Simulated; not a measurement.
# Molecular dynamics of Li2MgCu2Si4O12

The input (input.yaml):

```yaml
accuracy: low
crystal:
  lattice:
    - [5.366298, 0.0, 0.0]
    - [0.727203, 5.83856, 0.0]
    - [1.327468, 0.573657, 7.56319]
  atoms:
    - { symbol: Li, position: [0.982844, 0.72723874, 0.38589079] }
    - { symbol: Li, position: [0.03152972, 0.2902285, 0.59223131] }
    - { symbol: Mg, position: [0.0054245, -0.03331893, 3.794e-05] }
    - { symbol: Si, position: [0.24346693, 0.79119355, 0.62913697] }
    - { symbol: Si, position: [0.74772514, 0.61137016, 0.83518821] }
    - { symbol: Si, position: [0.20096324, 0.40518976, 0.18066173] }
    - { symbol: Si, position: [0.69789273, 0.207573, 0.36196308] }
    - { symbol: Cu, position: [0.4896616, 0.83675736, 0.18818098] }
    - { symbol: Cu, position: [0.5470652, 0.17605723, 0.82557856] }
    - { symbol: O, position: [0.12523956, 1.00354608, 0.7482377] }
    - { symbol: O, position: [0.78956863, -0.02464309, 0.24425153] }
    - { symbol: O, position: [0.69049118, 0.8515265, 0.94522183] }
    - { symbol: O, position: [0.30195463, 0.85015893, 0.41557009] }
    - { symbol: O, position: [0.53730165, 0.67859408, 0.7055952] }
    - { symbol: O, position: [0.22324876, 0.6874239, 0.11693889] }
    - { symbol: O, position: [0.02751705, 0.59311481, 0.6799894] }
    - { symbol: O, position: [0.96083859, 0.36692436, 0.34329891] }
    - { symbol: O, position: [0.79791213, 0.40782118, 0.97756448] }
    - { symbol: O, position: [0.43341585, 0.34785989, 0.31340057] }
    - { symbol: O, position: [0.71287664, 0.08855906, 0.56602162] }
    - { symbol: O, position: [0.28079384, 0.19700248, 0.05192645] }
basis:
  ecutwfc: 200.0
kpoints:
  mp_grid: { grid: [2, 2, 1] }
hamiltonian:
  xc: pbe
scf:
  occupations: { method: fermi_dirac, width: 0.05 }
  lower_state_search: "off"
  max_iter: 83
md:
  timestep: 1
  n_steps: 200
  ensemble: nvt_nose_hoover
  temperature: 1560.0
  initial_velocities: maxwell_boltzmann
  seed: 251625
  nose_hoover: { tau: 100.0, chain_length: 1 }
```

Launched with:

```bash
$ dft run input.yaml --threads 1 --pin off --max-ram 3072MiB --backend cpu --events-out ev --progress --plain --runs-dir out
```

It goes on from the last frame of an earlier run, with new velocities.

Output, in part (step lines):

```
md step     0: t =     0.00 fs  T =  1560.0 K  F+E_penalty+E_count = -24838.55038051 eV  E_kin = 4.032912 eV  conserved = -24834.51746854 eV  (16 SCF iters)
md step     1: t =     1.00 fs  T =  1539.2 K  F+E_penalty+E_count = -24838.49608586 eV  E_kin = 3.979127 eV  conserved = -24834.51696063 eV  (11 SCF iters)
md step     2: t =     2.00 fs  T =  1501.3 K  F+E_penalty+E_count = -24838.39724180 eV  E_kin = 3.881039 eV  conserved = -24834.51621671 eV  (11 SCF iters)
md step     3: t =     3.00 fs  T =  1450.6 K  F+E_penalty+E_count = -24838.26533922 eV  E_kin = 3.750080 eV  conserved = -24834.51531561 eV  (11 SCF iters)
md step     4: t =     4.00 fs  T =  1392.6 K  F+E_penalty+E_count = -24838.11438685 eV  E_kin = 3.600177 eV  conserved = -24834.51435817 eV  (11 SCF iters)
md step     5: t =     5.00 fs  T =  1333.0 K  F+E_penalty+E_count = -24837.95928626 eV  E_kin = 3.446137 eV  conserved = -24834.51346144 eV  (6 SCF iters)
md step     6: t =     6.00 fs  T =  1277.2 K  F+E_penalty+E_count = -24837.81400493 eV  E_kin = 3.301835 eV  conserved = -24834.51273677 eV  (5 SCF iters)
md step     7: t =     7.00 fs  T =  1229.5 K  F+E_penalty+E_count = -24837.68985545 eV  E_kin = 3.178524 eV  conserved = -24834.51226027 eV  (3 SCF iters)
[... lines left out ...]
md step   200: t =   200.00 fs  T =  1786.5 K  F+E_penalty+E_count = -24837.23777966 eV  E_kin = 4.618486 eV  conserved = -24834.51263221 eV  (13 SCF iters)
```

The steps, from the saved trajectory:

```
time (fs)  T (K)  potential energy less start (eV)  conserved less start (meV/atom)
      0.0   1560                             0.000                             0.00
      6.0   1277                             0.736                             0.23
     12.0   1161                             1.040                             0.22
     18.0   1286                             0.726                             0.16
     24.0   1344                             0.593                             0.15
     30.0   1277                             0.784                             0.20
     36.0   1335                             0.655                             0.16
     42.0   1385                             0.554                             0.13
     48.0   1277                             0.864                             0.21
     54.0   1334                             0.750                             0.18
     60.0   1447                             0.494                             0.05
     66.0   1238                             1.078                             0.21
     72.0   1204                             1.206                             0.23
     78.0   1439                             0.644                             0.08
     84.0   1380                             0.854                             0.11
     90.0   1148                             1.510                             0.27
     96.0   1238                             1.330                             0.16
    102.0   1337                             1.139                             0.22
    108.0   1517                             0.746                             0.18
    114.0   1606                             0.601                             0.16
    120.0   1525                             0.893                             0.21
    126.0   1511                             1.012                             0.23
    132.0   1605                             0.851                             0.16
    138.0   1580                             1.000                             0.20
    144.0   1495                             1.301                             0.23
    150.0   1506                             1.354                             0.31
    156.0   1804                             0.670                             0.14
    162.0   1882                             0.565                             0.16
    168.0   1675                             1.184                             0.11
    174.0   1264                             2.320                             0.27
    180.0   1317                             2.243                             0.21
    186.0   1641                             1.483                             0.21
    192.0   1834                             1.072                             0.14
    198.0   1781                             1.301                             0.26
```

All steps were run. The conserved energy stayed within 0.35 meV per atom of its start (net change 0.23 meV per atom), so the integration is sound. A run of 0.2 ps of so small a system gives no equilibrium averages. The plane-wave cutoff is below what these datasets need, so energies and pressures aren't converged. Limits of this set-up: coarse k mesh, low accuracy level.

Mean squared displacements from the first frame to the last, about the centre of mass: Li 0.48 Å², Mg 0.12 Å², Si 0.14 Å², Cu 0.05 Å², O 0.29 Å².

Last frame:

```xyz
21
Lattice="5.3663 0.0000 0.0000 0.7272 5.8386 0.0000 1.3275 0.5737 7.5632" Properties=species:S:1:pos:R:3
Li 6.009 4.509 3.557
Li 0.971 1.395 4.502
Mg -0.061 0.135 0.064
Si 3.135 4.807 4.997
Si 5.777 3.784 6.371
Si 1.820 2.676 1.312
Si 4.284 1.684 2.726
Cu 3.311 5.117 1.395
Cu 3.957 1.506 6.107
O 2.913 6.228 5.935
O 4.310 -0.044 1.949
O 5.816 5.066 7.579
O 2.739 4.930 3.320
O 4.634 4.313 4.954
O 1.840 4.020 0.574
O 1.894 3.747 5.211
O 5.370 2.699 2.065
O 5.660 2.262 6.898
O 2.750 2.457 2.753
O 4.568 1.016 4.241
O 2.086 1.312 0.598
```

The run took 4.8 min on 1 thread of Arm Neoverse V2, with other jobs on the host, peak memory 0.39 GiB.
